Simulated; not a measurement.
**BiAsS: one candidate of a structure search**

Aim: relax a trial structure of BiAsS and see where it ends.

Computed with an electronic-structure code (DFT PBE, scalar-relativistic, plane waves, PAW, unless a step's input says otherwise).

**1. The structure to begin with**

It takes space group R-3m (No. 166, trigonal). The conventional cell has a = 4.530 Å, b = 4.530 Å, c = 22.557 Å, α = 90.00°, β = 90.00°, γ = 120.00°. Bi (site symmetry 3m) has 4 As at 2.89 to 2.90 Å and 3 Bi at 3.09 Å and 3 S at 3.24 Å as nearest neighbours. As (site symmetry 3m) has 4 S at 2.70 to 2.71 Å and 4 Bi at 2.89 to 2.90 Å as nearest neighbours. S (site symmetry 3m) is surrounded by 4 As at 2.70 to 2.71 Å and 3 Bi at 3.24 Å.

As a file:

```cif
data_structure
_symmetry_space_group_name_H-M 'R-3m:H'
_symmetry_Int_Tables_number 166
_cell_length_a 4.5298
_cell_length_b 4.5298
_cell_length_c 22.5570
_cell_angle_alpha 90.000
_cell_angle_beta 90.000
_cell_angle_gamma 120.000
_cell_volume 400.85
loop_
_atom_site_label
_atom_site_type_symbol
_atom_site_symmetry_multiplicity
_atom_site_Wyckoff_symbol
_atom_site_fract_x
_atom_site_fract_y
_atom_site_fract_z
_atom_site_occupancy
Bi1 Bi 6 c 0.00000 0.00000 0.13035 1
As1 As 6 c 0.66667 0.33333 0.07489 1
S1 S 6 c 0.33333 0.66667 0.28810 1
```

Recipe of the guess: species swapped into a database cell of TbOF (R-3m, No. 166), with As on the Tb sites, S on the O sites and Bi on the F sites. Lengths come from tabulated atomic sizes and are only a guess.

**2. The guess as it stands, on a coarse mesh**

File input.yaml:

```yaml
crystal:
  lattice:
    - [2.26492412, 1.30765455, 7.51900817]
    - [-2.26492412, 1.30765455, 7.51900817]
    - [0.0, -2.6153091, 7.51900817]
  atoms:
    - { symbol: Bi, position: [0.13034864, 0.13034864, 0.13034864] }
    - { symbol: Bi, position: [0.86965136, 0.86965136, 0.86965136] }
    - { symbol: As, position: [0.74156106, 0.74156106, 0.74156106] }
    - { symbol: As, position: [0.25843894, 0.25843894, 0.25843894] }
    - { symbol: S, position: [0.62142897, 0.62142897, 0.62142897] }
    - { symbol: S, position: [0.37857103, 0.37857103, 0.37857103] }
basis:
  ecutwfc: 420
kpoints:
  mp_grid: { grid: [6, 6, 6] }
hamiltonian:
  xc: pbe
scf:
  occupations: { method: gaussian, width: 0.1 }
  lower_state_search: "off"
output:
  forces: true
  stress: true
  eigenvalues: true
```

The run is started by

```console
dft run input.yaml --threads 1 --pin off --max-ram 2560MiB --backend cpu --events-out ev --progress --plain --runs-dir out
```

What it wrote, cut to the lines that bear on the results:

```text
[...]
SCF converged after 6 iterations
Free energy (F): -36306.682099 eV
[...]
E sigma→0 (E₀):  -36306.677638 eV
Entropy (-TS):   -0.008922 eV (-1.487 meV/atom)
Fermi energy:    11.162006 eV
[...]
--- Forces (eV/Å), atoms counted from 1 ---
  atom   1  Bi     0.00000000    -0.00000000    -1.05690045
  atom   2  Bi     0.00000000     0.00000000     1.05690045
  atom   3  As    -0.00000000    -0.00000000    -2.00473085
  atom   4  As     0.00000000     0.00000000     2.00473085
  atom   5  S      0.00000000    -0.00000000    -0.28689956
  atom   6  S      0.00000000     0.00000000     0.28689956
[...]
--- Stress (GPa, compression-positive) ---
       11.899850       0.000000      -0.000000
        0.000000      11.899850       0.000000
        0.000000       0.000000      13.996193
  P = ⅓ Tr σ = 12.5986 GPa (125.986 kbar)
--- Band table (eV; the first three rows and the last of 32) ---
[...]
```

Run time: 3 s. Hardware: 1 thread of AMD EPYC 9R45 (Zen 5), shared host; peak memory 0.53 GiB.

From the probe: pressure 12.6 GPa, largest force 2.00 eV/Å, gap on this mesh none (metal). A cheap, loose relaxation comes first.

**3. Coarse relaxation**

input.yaml, as its differences from that of step 2:

```diff
@@ -25 +25,6 @@
   eigenvalues: true
+relax:
+  adjacent_minimum: "off"
+  f_tol: 0.04
+  max_steps: 70
+  cell: { stress_tol: 0.4 }
```

The run is started by

```console
dft run input.yaml --threads 1 --pin off --max-ram 2560MiB --backend cpu --events-out ev --progress --plain --runs-dir out
```

What it wrote:

```text
Warning: RAYON_NUM_THREADS=1 ignored (pool sized by the plan → 1); use --threads N
basis.fft_grid_basis auto: the FFT boxes are laid along the combinations [[1, 0, -1], [0, 1, -1], [0, 0, 1]] of the cell's own vectors, 4.530, 4.530 and 7.961 Å long. The dense box has 32×32×54 points. Along the cell's own vectors, as sized, it would have 54×54×54, 2.85 times as many. Of the 12 symmetry operations that the crystal satisfies within crystal.symmetry.tolerance (time reversal apart; of a slab, those that keep its plane) the dense box along the cell's own vectors carries 12, and the one as laid loses 8 of those. basis.fft_grid_basis: typed keeps the cell's own vectors: state it where this run's energies or levels are differenced outside the engine with another run's, or held beside a run that keeps those vectors.
Engine: dft, x86_64-unknown-linux-gnu
Pseudopotentials: kind: paw
Pseudopotential: Bi, paw, valence charge 15, recommended cutoff 420 eV (normal), Bi.paw
Pseudopotential: As, paw, valence charge 15, recommended cutoff 420 eV (normal), As.paw
Pseudopotential: S, paw, valence charge 6, recommended cutoff 420 eV (normal), S.paw
Functional definition: PBE
  parameter kappa = 0.804
  parameter beta = 0.06672455060314922
  exchange = pbe_x(kappa = kappa, mu = beta*pi^2/3)
  correlation = pbe_c(beta = beta)
Crystal: 6 atoms, lattice volume = 133.616 Å³
Basis set: ecut = 420 eV, 2605 PW (Γ), FFT grids on a1−a3, a2−a3, a3, exchange–correlation on 64×64×108 points (8 copies of the dense FFT grid, shifted against one another)
Bands: 44, of which v1, the nominal top of the filled ones, is band 36 counted from 1 (35 counted from 0)
Symmetry: 12 space group operations
Space group: R-3m (ITA 166), of the structure as read, at distance tolerance 5.1e-5 Å
k-points: 32 of 216
Non-local potential: Bi, projectors of the file, l = 0: 2, l = 1: 2, l = 2: 2, l = 3: 2
Non-local potential: As, projectors of the file, l = 0: 2, l = 1: 2, l = 2: 3, l = 3: 1
Non-local potential: S, projectors of the file, l = 0: 2, l = 1: 2, l = 2: 2
PAW form: soft (Blöchl's): semilocal exchange-correlation on the pseudo side does not see the compensation charge
PAW one-centre angular grid: Bi, 590 points (default); XC on 64 Gauss nodes
PAW one-centre angular grid: As, 590 points (default); XC on 64 Gauss nodes
PAW one-centre angular grid: S, 110 points (default); XC on 64 Gauss nodes
Initial density: superposition of atomic densities (neutral atoms: chi_scale 0, normalization atom), corrected by the library's trained network
Initial wavefunctions: pseudopotential atomic-orbital guess
Functional: x = pbe(κ = 0.804, μ = 0.2195149727645171), c = pbe(β = 0.06672455060314922)
SCF iter   1: F=—  HF=-36306.683825 eV  |F-HF|=—  |Δ(HF+E_count)|=         —  Δρ=2.66e-3  dr2=1.39e-2  ethr=1.77e-3  ⟨swp⟩=7.9  Hψ=5841  notcnv=0
preconditioner: auto → LDOS  [metal: Δε(μ)=0.037 eV  Ē_g=15.325 eV  σ=0.100 eV  W_gap=0.20  n_scr=28 (ndim 8)  ℏωp=23.2 eV  f_vac=0.033  D(μ)=1.78/eV (n_scr^D=2)  β→1.0]
SCF iter   2: F=—  HF=-36306.683288 eV  |F-HF|=—  |Δ(HF+E_count)|=   5.37e-4  Δρ=1.45e-3  dr2=4.36e-3  ethr=1.93e-5  ⟨swp⟩=2.0  Hψ=2477  notcnv=0  defer=6
SCF iter   3: F=—  HF=-36306.682126 eV  |F-HF|=—  |Δ(HF+E_count)|=   1.16e-3  Δρ=2.22e-4  dr2=7.06e-5  ethr=6.05e-6  ⟨swp⟩=2.0  Hψ=1838  notcnv=0  defer=6
SCF iter   4: F=—  HF=-36306.682100 eV  |F-HF|=—  |Δ(HF+E_count)|=   2.58e-5  Δρ=8.01e-5  dr2=1.57e-5  ethr=9.81e-8  ⟨swp⟩=2.0  Hψ=2211  notcnv=0  defer=6
SCF iter   5: F=—  HF=-36306.682099 eV  |F-HF|=—  |Δ(HF+E_count)|=   1.64e-6  Δρ=1.64e-5  dr2=4.40e-7  ethr=2.19e-8  ⟨swp⟩=2.0  Hψ=2200  notcnv=0  defer=6
SCF iter   6: F=-36306.682099 eV  HF=-36306.682099 eV  |F-HF|=4.49e-8  |Δ(HF+E_count)|=   5.28e-7  Δρ=5.11e-6  dr2=8.73e-8  ethr=1.39e-10  ⟨swp⟩=10.2  Hψ=6835  notcnv=0
SCF 1 converged in 6 iterations: F = -36306.682099 eV  dr2 = 8.73e-8
relax step   1: F+E_penalty+E_count = -36306.68209933 eV  Δ(F+E_penalty+E_count) = +0.000e0 eV  max|allowed force component| = 2.005e0 eV/Å  Δτ_max = 0.0000 Å  P = +12.599 GPa  Ω = 133.616 Å³  (6 SCF iters, dr2 threshold 1.00e-7 eV, accepted)
Crystal: 6 atoms, lattice volume = 151.478 Å³
Basis set: ecut = 420 eV, 2925 PW (Γ), FFT grids on a1−a3, a2−a3, a3, exchange–correlation on 64×64×108 points (8 copies of the dense FFT grid, shifted against one another)
Initial density: handed on by an earlier stage of this run
Initial wavefunctions: those handed on with the density
iter 1 solved again at ethr=1.62e-4 eV; its pass at ethr=3.10e-3 eV (dr2=1.17e-1 eV) is discarded
SCF iter   1: F=—  HF=-36307.887589 eV  |F-HF|=—  |Δ(HF+E_count)|=         —  Δρ=5.11e-3  dr2=1.08e-1  ethr=1.62e-4  ⟨swp⟩=1.1  Hψ=8311  notcnv=0
preconditioner: auto → LDOS  [metal: Δε(μ)=0.097 eV  Ē_g=8.269 eV  σ=0.100 eV  W_gap=0.42  n_scr=30 (ndim 8)  ℏωp=17.1 eV  f_vac=0.045  D(μ)=1.79/eV (n_scr^D=2)  β→1.0]
SCF iter   2: F=—  HF=-36307.888639 eV  |F-HF|=—  |Δ(HF+E_count)|=   1.05e-3  Δρ=3.66e-3  dr2=8.33e-2  ethr=1.49e-4  ⟨swp⟩=2.0  Hψ=2498  notcnv=0
SCF iter   3: F=—  HF=-36307.873515 eV  |F-HF|=—  |Δ(HF+E_count)|=   1.51e-2  Δρ=9.19e-4  dr2=3.74e-3  ethr=1.16e-4  ⟨swp⟩=2.0  Hψ=2460  notcnv=0
SCF iter   4: F=—  HF=-36307.872755 eV  |F-HF|=—  |Δ(HF+E_count)|=   7.60e-4  Δρ=2.11e-4  dr2=9.00e-5  ethr=5.19e-6  ⟨swp⟩=2.0  Hψ=2576  notcnv=0
SCF iter   5: F=—  HF=-36307.872659 eV  |F-HF|=—  |Δ(HF+E_count)|=   9.67e-5  Δρ=7.36e-5  dr2=1.39e-5  ethr=1.25e-7  ⟨swp⟩=2.0  Hψ=2565  notcnv=0
SCF iter   6: F=-36307.872661 eV  HF=-36307.872661 eV  |F-HF|=1.17e-7  |Δ(HF+E_count)|=   2.39e-6  Δρ=1.87e-5  dr2=5.97e-7  ethr=8.33e-10  ⟨swp⟩=5.1  Hψ=7210  notcnv=0
SCF 2 converged in 6 iterations: F = -36307.872661 eV  dr2 = 5.97e-7
relax step   2: F+E_penalty+E_count = -36307.87266121 eV  Δ(F+E_penalty+E_count) = -1.191e0 eV  max|allowed force component| = 7.844e-1 eV/Å  Δτ_max = 0.1950 Å  P = +0.411 GPa  Ω = 151.478 Å³  energy of the carried Pulay correction = -2.897e-3 eV  (6 SCF iters, dr2 threshold 6.00e-7 eV, accepted)
Crystal: 6 atoms, lattice volume = 152.502 Å³
Basis set: ecut = 420 eV, 2949 PW (Γ), FFT grids on a1−a3, a2−a3, a3, exchange–correlation on 64×64×108 points (8 copies of the dense FFT grid, shifted against one another)
iter 1 solved again at ethr=6.86e-5 eV; its pass at ethr=3.10e-3 eV (dr2=4.94e-2 eV) is discarded
SCF iter   1: F=—  HF=-36308.054188 eV  |F-HF|=—  |Δ(HF+E_count)|=         —  Δρ=3.26e-3  dr2=4.75e-2  ethr=6.86e-5  ⟨swp⟩=1.1  Hψ=5919  notcnv=0
preconditioner: auto → LDOS  [metal: Δε(μ)=0.054 eV  Ē_g=8.286 eV  σ=0.100 eV  W_gap=0.29  n_scr=30 (ndim 8)  ℏωp=17.0 eV  f_vac=0.039  D(μ)=1.22/eV (n_scr^D=2)  β→1.0]
SCF iter   2: F=—  HF=-36308.056936 eV  |F-HF|=—  |Δ(HF+E_count)|=   2.75e-3  Δρ=2.71e-3  dr2=6.07e-2  ethr=6.59e-5  ⟨swp⟩=3.0  Hψ=2817  notcnv=0
SCF iter   3: F=—  HF=-36308.047149 eV  |F-HF|=—  |Δ(HF+E_count)|=   9.79e-3  Δρ=4.87e-4  dr2=1.10e-3  ethr=6.59e-5  ⟨swp⟩=2.0  Hψ=1893  notcnv=0
SCF iter   4: F=—  HF=-36308.047027 eV  |F-HF|=—  |Δ(HF+E_count)|=   1.22e-4  Δρ=1.60e-4  dr2=6.50e-5  ethr=1.53e-6  ⟨swp⟩=2.0  Hψ=1794  notcnv=0
SCF iter   5: F=—  HF=-36308.047051 eV  |F-HF|=—  |Δ(HF+E_count)|=   2.38e-5  Δρ=3.06e-5  dr2=1.22e-6  ethr=9.03e-8  ⟨swp⟩=2.0  Hψ=2554  notcnv=0
SCF iter   6: F=-36308.047051 eV  HF=-36308.047051 eV  |F-HF|=4.80e-8  |Δ(HF+E_count)|=   4.90e-8  Δρ=1.14e-5  dr2=1.78e-7  ethr=8.33e-10  ⟨swp⟩=7.2  Hψ=6661  notcnv=0
SCF 3 converged in 6 iterations: F = -36308.047051 eV  dr2 = 1.78e-7
relax step   3: F+E_penalty+E_count = -36308.04705064 eV  Δ(F+E_penalty+E_count) = -1.744e-1 eV  max|allowed force component| = 5.980e-1 eV/Å  Δτ_max = 0.1072 Å  P = -0.207 GPa  Ω = 152.502 Å³  energy of the carried Pulay correction = -3.053e-3 eV  (6 SCF iters, dr2 threshold 6.00e-7 eV, accepted)
[... 11 lines left out ...]
relax step   4: F+E_penalty+E_count = -36308.24557894 eV  Δ(F+E_penalty+E_count) = -1.985e-1 eV  max|allowed force component| = 4.436e-1 eV/Å  Δτ_max = 0.1955 Å  P = +1.970 GPa  Ω = 152.607 Å³  energy of the carried Pulay correction = -3.069e-3 eV  (6 SCF iters, dr2 threshold 6.00e-7 eV, accepted)
[... 11 lines left out ...]
relax step   5: F+E_penalty+E_count = -36308.30943394 eV  Δ(F+E_penalty+E_count) = -6.386e-2 eV  max|allowed force component| = 2.594e-1 eV/Å  Δτ_max = 0.0431 Å  P = -0.186 GPa  Ω = 156.065 Å³  energy of the carried Pulay correction = -3.584e-3 eV  (6 SCF iters, dr2 threshold 6.00e-7 eV, accepted)
[... 11 lines left out ...]
relax step   6: F+E_penalty+E_count = -36308.34465823 eV  Δ(F+E_penalty+E_count) = -3.522e-2 eV  max|allowed force component| = 3.111e-1 eV/Å  Δτ_max = 0.0988 Å  P = +0.499 GPa  Ω = 156.905 Å³  energy of the carried Pulay correction = -3.708e-3 eV  (6 SCF iters, dr2 threshold 6.00e-7 eV, accepted)
[... 11 lines left out ...]
relax step   7: F+E_penalty+E_count = -36308.38080047 eV  Δ(F+E_penalty+E_count) = -3.614e-2 eV  max|allowed force component| = 1.399e-1 eV/Å  Δτ_max = 0.0675 Å  P = +0.392 GPa  Ω = 162.410 Å³  energy of the carried Pulay correction = -4.500e-3 eV  (6 SCF iters, dr2 threshold 6.00e-7 eV, accepted)
[... 9 lines left out ...]
relax step   8: F+E_penalty+E_count = -36308.38475813 eV  Δ(F+E_penalty+E_count) = -3.958e-3 eV  max|allowed force component| = 3.487e-2 eV/Å  Δτ_max = 0.0112 Å  P = -0.081 GPa  Ω = 162.810 Å³  energy of the carried Pulay correction = -4.556e-3 eV  (5 SCF iters, dr2 threshold 6.00e-7 eV, accepted)
Basis set: ecut = 420 eV, 3173 PW (Γ), FFT grids on a1−a3, a2−a3, a3, exchange–correlation on 64×64×120 points (8 copies of the dense FFT grid, shifted against one another)
Initial wavefunctions: pseudopotential atomic-orbital guess (no wavefunctions were taken with the density)
iter 1 solved again at ethr=2.47e-7 eV; its pass at ethr=3.10e-3 eV (dr2=1.78e-4 eV) is discarded
SCF iter   1: F=—  HF=-36308.380239 eV  |F-HF|=—  |Δ(HF+E_count)|=         —  Δρ=1.02e-3  dr2=5.93e-5  ethr=2.47e-7  ⟨swp⟩=3.1  Hψ=9538  notcnv=0
preconditioner: auto → LDOS  [metal: Δε(μ)=0.052 eV  Ē_g=8.506 eV  σ=0.100 eV  W_gap=0.29  n_scr=36 (ndim 8)  ℏωp=16.5 eV  f_vac=0.036  D(μ)=3.03/eV (n_scr^D=22)  β→1.0]
SCF iter   2: F=—  HF=-36308.396845 eV  |F-HF|=—  |Δ(HF+E_count)|=   1.66e-2  Δρ=4.78e-5  dr2=1.13e-5  ethr=8.24e-8  ⟨swp⟩=3.2  Hψ=2962  notcnv=0
SCF iter   3: F=—  HF=-36308.396838 eV  |F-HF|=—  |Δ(HF+E_count)|=   6.95e-6  Δρ=2.81e-5  dr2=1.86e-6  ethr=1.57e-8  ⟨swp⟩=2.0  Hψ=2569  notcnv=0
SCF iter   4: F=—  HF=-36308.396835 eV  |F-HF|=—  |Δ(HF+E_count)|=   3.22e-6  Δρ=8.45e-6  dr2=3.47e-7  ethr=2.58e-9  ⟨swp⟩=2.0  Hψ=2572  notcnv=0
SCF iter   5: F=—  HF=-36308.396835 eV  |F-HF|=—  |Δ(HF+E_count)|=   3.91e-8  Δρ=3.90e-6  dr2=4.30e-8  ethr=4.82e-10  ⟨swp⟩=2.0  Hψ=1740  notcnv=0
SCF iter   6: F=-36308.396835 eV  HF=-36308.396835 eV  |F-HF|=8.88e-10  |Δ(HF+E_count)|=   8.61e-9  Δρ=9.40e-7  dr2=2.91e-9  ethr=5.33e-12  ⟨swp⟩=3.1  Hψ=5745  notcnv=0
SCF 9 converged in 6 iterations: F = -36308.396835 eV  dr2 = 2.91e-9
relax step   9: F+E_penalty+E_count = -36308.39683491 eV  Δ(F+E_penalty+E_count) = -1.208e-2 eV  max|allowed force component| = 3.785e-2 eV/Å  Δτ_max = 0.0000 Å  P = +0.042 GPa  Ω = 162.810 Å³  stress off target by 2.10e-1 GPa  SCF on the basis re-selected at this cell (its energy is not comparable with the rows above)  (6 SCF iters)
basis re-selected at this cell: Δ(F+E_penalty+E_count) = -1.208e-2 eV, ΔP = +0.123 GPa vs the last step (what re-selecting the basis moved, of the pressure what is left beyond the Pulay correction that the steps carried, after the strain that the cell walked since its last selection, with what the two solves' SCF thresholds leave and, on support functions, any second-order correction that the steps lacked; it is no measure of the basis error at this ecutwfc). The dense FFT grid was sized anew with the basis: this SCF ran on 32×32×60 points, the steps before it on 32×32×54, so part of this shift can come from that change (see relax.cell in the input reference). This SCF's stress stands 2.10e-1 GPa from its target on what of the cell is left free (relax.cell.stress_tol is 4.00e-1 GPa) and its largest allowed force component is 3.79e-2 eV/Å (relax.f_tol is 4.00e-2 eV/Å): within both
SCF converged after 6 iterations
Free energy (F): -36308.396835 eV
Harris-Foulkes:  -36308.396835 eV  (|F-HF|=8.88e-10)
Internal energy: -36308.381677 eV  (E = F + TS)
E sigma→0 (E₀):  -36308.389256 eV
Entropy (-TS):   -0.015157 eV (-2.526 meV/atom)
Fermi energy:    8.447331 eV
--- Per-component energies (eV) ---
  E_band       = -778.132754
  E_kinetic    = 1016.375459
  E_local      = -7374.653212  (includes V_loc(G=0)·N_el)
  E_nonlocal   = -164.564359
  E_hartree    = 3238.120888
  E_xc         = -652.193543
  E_vxc        = -617.549443  (∫ρ·V_xc dr)
  E_paw        = -26194.551638  (= ΣΔE_a)
  E_vpaw       = -113.984964  (= ΣTr[D̂ρ^β])
  E_aug_tail   = -0.000845  (compensation charges beyond the density's cutoff)
  E_ewald      = -6176.914426
  E_smearing   = -0.015157  (= −TS)
  E_closure    = 0.000000  (closes the sum)
  Σ components = -36308.396835   (vs F -36308.396835, Δ=0.00e0)
--- Forces (eV/Å), atoms counted from 1 ---
  atom   1  Bi    -0.00000000    -0.00000000     0.01768528
  atom   2  Bi     0.00000000     0.00000000    -0.01768528
  atom   3  As    -0.00000000    -0.00000000    -0.03617416
  atom   4  As     0.00000000     0.00000000     0.03617416
  atom   5  S     -0.00000000    -0.00000000     0.03785119
  atom   6  S      0.00000000     0.00000000    -0.03785119
  max |Σ_I F_I| component: 2.08e-17 eV/Å
--- Stress (GPa, compression-positive) ---
       -0.041749       0.000000       0.000000
        0.000000      -0.041749       0.000000
        0.000000       0.000000       0.210432
  P = ⅓ Tr σ = 0.0423 GPa (0.423 kbar)
--- Band table (eV; the first three rows and the last of 32) ---
  k-point 0: bands = ["-28.0442", "-28.0423", "-28.0314", "-28.0314", "-28.0294", "-28.0294", "-28.0231", "-28.0231", "-28.0230", "-28.0230", "-14.4777", "-14.4777", "-14.3864", "-14.3864", "-14.3651", "-14.2719", "-14.2591", "-14.2591", "-14.1858", "-14.1858", "-7.0713", "-4.6216", "-3.7703", "-2.7158", "-0.0927", "0.4144", "3.0951", "3.3412", "3.3412", "5.3487", "5.3487", "5.7948", "7.0223", "7.0223", "7.3527", "7.3527", "7.6723", "8.2961", "10.0988", "10.0988", "10.1862", "10.1862", "11.6816", "12.2914"]
  k-point 1: bands = ["-28.0440", "-28.0424", "-28.0315", "-28.0313", "-28.0294", "-28.0293", "-28.0232", "-28.0232", "-28.0229", "-28.0229", "-14.4763", "-14.4635", "-14.3852", "-14.3767", "-14.3590", "-14.2785", "-14.2670", "-14.2602", "-14.2019", "-14.1865", "-6.9234", "-4.6435", "-3.6040", "-2.8343", "-0.3864", "-0.0135", "3.1397", "3.1844", "3.5664", "5.1111", "5.4408", "5.6304", "6.5836", "6.8265", "6.9656", "7.8443", "8.3966", "8.7850", "9.5439", "10.2738", "10.5384", "10.6842", "11.7520", "12.2873"]
  k-point 2: bands = ["-28.0437", "-28.0427", "-28.0316", "-28.0310", "-28.0297", "-28.0292", "-28.0233", "-28.0232", "-28.0229", "-28.0227", "-14.4732", "-14.4254", "-14.3864", "-14.3518", "-14.3387", "-14.3014", "-14.2889", "-14.2613", "-14.2393", "-14.1877", "-6.5237", "-4.9121", "-3.2496", "-2.6672", "-1.2118", "-0.7662", "2.8193", "3.2331", "3.7662", "4.7114", "5.0195", "6.1588", "6.2395", "6.8179", "6.8271", "8.1419", "8.8890", "9.4658", "9.5904", "10.5216", "10.8129", "11.2346", "12.0929", "12.5433"]
  k-point 31: bands = ["-28.0442", "-28.0423", "-28.0315", "-28.0315", "-28.0294", "-28.0294", "-28.0231", "-28.0231", "-28.0230", "-28.0230", "-14.4777", "-14.4777", "-14.3864", "-14.3864", "-14.3651", "-14.2719", "-14.2591", "-14.2591", "-14.1858", "-14.1858", "-7.0526", "-4.8001", "-3.7362", "-2.2433", "-0.6320", "0.4249", "3.1491", "3.3406", "3.3406", "5.3598", "5.3598", "5.9258", "6.6755", "6.6755", "8.0669", "8.3414", "8.3414", "8.6996", "8.6996", "9.2182", "9.6377", "10.8988", "10.8988", "12.1027"]
--- Relaxed structure (8 steps of the walk, 8 accepted, 1 SCFs on fresh bases) ---
  F+E_penalty+E_count = -36308.39683491 eV   max|allowed force component| = 3.785e-2 eV/Å   (the final SCF, on the basis selected at the relaxed cell)
  cell:  # Å, volume = 162.8103 Å³
    - [2.357426191324865, 1.361060646156086, 8.456977484714546]
    - [-2.357426191324865, 1.361060646156086, 8.456977484714546]
    - [1.970656735511077e-34, -2.722121292312171, 8.456977484714546]
  atoms:
    - { symbol: Bi, position: [0.13533837829810652, 0.13533837829810652, 0.1353383782981065] }
    - { symbol: Bi, position: [0.8646616217018935, 0.8646616217018935, 0.8646616217018936] }
    - { symbol: As, position: [0.7151355041286346, 0.7151355041286346, 0.7151355041286345] }
    - { symbol: As, position: [0.2848644958713653, 0.2848644958713653, 0.2848644958713653] }
    - { symbol: S, position: [0.6256539902522197, 0.6256539902522197, 0.6256539902522196] }
    - { symbol: S, position: [0.37434600974778015, 0.37434600974778015, 0.37434600974778015] }
```

Wall time 32 s (1 thread of AMD EPYC 9R45 (Zen 5), shared host); peak memory 0.58 GiB.

Relaxation path:

```
step  energy from step 1 (eV/cell)  largest force component (eV/Å)  pressure (GPa)  volume (Å³)
   1                        0.0000                          2.0047           12.60       133.62
   2                       -1.1906                          0.7844            0.41       151.48
   3                       -1.3650                          0.5980           -0.21       152.50
   4                       -1.5635                          0.4436            1.97       152.61
   5                       -1.6273                          0.2594           -0.19       156.06
   6                       -1.6626                          0.3111            0.50       156.90
   7                       -1.6987                          0.1399            0.39       162.41
   8                       -1.7027                          0.0349           -0.08       162.81
   9                       -1.7147                          0.0379            0.04       162.81
```

Step 1 is the start. Step 9 repeats the geometry before it on a plane-wave basis chosen anew for that cell, so its energy need not be comparable with the rows above.

Lengths and angles in the start's conventional setting:

|  | before | after | change |
| --- | --- | --- | --- |
| a (Å) | 4.530 | 4.715 | +4.1 % |
| b (Å) | 4.530 | 4.715 | +4.1 % |
| c (Å) | 22.557 | 25.371 | +12.5 % |
| volume (Å³/atom) | 22.27 | 27.14 | +21.8 % |
| shortest distance (Å) | 2.700 | 2.270 | -15.9 % |
| space group (0.01 Å) | R-3m | R-3m | same |

The end holds layers, chains or molecules that no bond joins, and this functional has no dispersion term, so the space between them comes out too large.

The run keeps the 12 symmetry operations of the start, so it could not have lowered the symmetry.

(Continued in part 2 of 3.)
